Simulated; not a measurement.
# BaCoSO: the cost of one run


## 1. Starting point

Symmetry: Cmcm, No. 63, orthorhombic system. The conventional cell has a = 4.035 Å, b = 12.914 Å, c = 6.180 Å, α = 90.00°, β = 90.00°, γ = 90.00°. Ba (site symmetry m2m) is surrounded by 4 O at 2.93 Å and 4 S at 3.24 to 3.25 Å and 2 Co at 3.36 Å. Around Co (site symmetry m2m) lie 2 O at 1.97 Å and 2 S at 2.37 Å. Around S (site symmetry m2m) lie 2 Co at 2.37 Å and 4 Ba at 3.24 to 3.25 Å. Around O (site symmetry 2/m) lie 2 Co at 1.97 Å.

Coordinates:

```
Ba Co S O
1.0
     2.01771   -6.45690    0.00000
     2.01771    6.45690    0.00000
     0.00000    0.00000    6.17954
Ba Co S O
2 2 2 2
Direct
  0.61362 0.38638 0.25000
  0.38638 0.61362 0.75000
  0.90564 0.09436 0.25000
  0.09436 0.90564 0.75000
  0.30957 0.69043 0.25000
  0.69043 0.30957 0.75000
  0.00000 0.00000 0.50000
  0.00000 0.00000 0.00000
```

## 2. Relax cell and atoms

Contents of input.yaml:

```yaml
crystal:
  lattice:
    - [2.01771, -6.456897, 0.0]
    - [2.01771, 6.456897, 0.0]
    - [0.0, 0.0, 6.179544]
  atoms:
    - { symbol: Ba, position: [0.613622, 0.386378, 0.25] }
    - { symbol: Ba, position: [0.386378, 0.613622, 0.75] }
    - { symbol: Co, position: [0.905639, 0.094361, 0.25], spin: 3.0 }
    - { symbol: Co, position: [0.094361, 0.905639, 0.75], spin: 3.0 }
    - { symbol: S, position: [0.309567, 0.690433, 0.25] }
    - { symbol: S, position: [0.690433, 0.309567, 0.75] }
    - { symbol: O, position: [0.0, 0.0, 0.5] }
    - { symbol: O, position: [0.0, 0.0, 0.0] }
basis:
  ecutwfc: 420
  ecutrho_ratio: 4
kpoints:
  mp_grid: { grid: [6, 6, 4] }
hamiltonian:
  xc: pbe
scf:
  occupations: { method: gaussian, width: 0.05 }
output:
  forces: true
  stress: true
  eigenvalues: true
  populations: true
magnetization:
  spin_polarized: true
relax:
  f_tol: 0.03
  max_steps: 60
  cell: { stress_tol: 0.3 }
```

On the command line:

```console
dft run input.yaml --threads 8 --pin off --max-ram 22528MiB --backend cpu --events-out ev --progress --plain --runs-dir out
```

**Question.** How long does this run take on 8 threads of AMD EPYC 9R45 (Zen 5), shared host, and how much memory does it need?

About 21 s, with a peak of 1.2 GiB.
